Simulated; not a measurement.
TiTeSe:

```
Te Se Ti
1.0
     3.68513    0.00000    0.00000
    -1.84256    3.19141    0.00000
     0.00000    0.00000    6.63475
Te Se Ti
1 1 1
Direct
  0.66667 0.33333 0.25167
  0.33333 0.66667 0.76962
  0.00000 0.00000 0.97872
```

The cell comes from a database or a generator and needn't be the stable form of this composition.

| Item | Value |
| --- | --- |
| Program | unnamed code |
| Task | relaxation of cell and atoms |
| Functional | RPBE |
| Potentials or basis | built-in PAW |
| Cutoff | 420 eV (not typed: the program's choice for these potentials) |
| k mesh | 8 × 8 × 4 |
| Occupations | fermi-dirac, width 0.05 eV |
| Spin | no spin polarisation |

At the start: volume 26.01 Å³/atom.

Task: How do energy, volume and symmetry change on relaxing?

Result: It ends after 12 steps and the volume is 33.25 Å³/atom (+27.9 %); space group P3m1 (No. 156, to 0.05 Å).

The path:
```csv
step,energy change (eV),largest force (eV/Å),volume (Å³)
1,0.0000,0.2670,78.03
2,-0.0409,0.2410,83.84
3,-0.0635,0.0314,88.00
4,-0.0751,0.0377,90.00
5,-0.0754,0.0181,90.87
6,-0.0754,0.0056,90.77
7,-0.0833,0.0054,90.77
8,-0.0886,0.0112,93.06
9,-0.0937,0.0078,97.00
10,-0.0943,0.0278,99.87
11,-0.0944,0.0027,99.76
12,-0.0962,0.0028,99.76
```

Final structure:
```
Te Se Ti
1.0
     3.71008    0.00000    0.00000
    -1.85504    3.21303    0.00000
     0.00000    0.00000    8.36904
Te Se Ti
1 1 1
Direct
  0.66667 0.33333 0.20342
  0.33333 0.66667 0.81413
  0.00000 0.00000 0.98246
```

Caveat: the volume moved by over 15 %; the plane-wave basis is chosen anew once the cell has moved, so the energies of steps on either side of that aren't comparable; this functional lacks dispersion, which binds the layers, so the pressure and a relaxed spacing across them are unreliable, and here the layers came unbound; the PAW data sets come from PBE, with cores solved anew for the run's functional, which leaves a small shift of forces and pressure.

Time and hardware: the RPBE cell relaxation behind this (3 atoms in its input) needed 2.5 min of wall time on 2 threads of Intel Xeon at 2.5 GHz (Skylake/Cascade Lake), with a peak memory of 0.46 GiB. The command was `dft run input.yaml --threads 2 --pin off --max-ram 5632MiB --backend cpu --events-out ev --progress --plain --runs-dir out`. The host was shared with other jobs. The program was a development build.
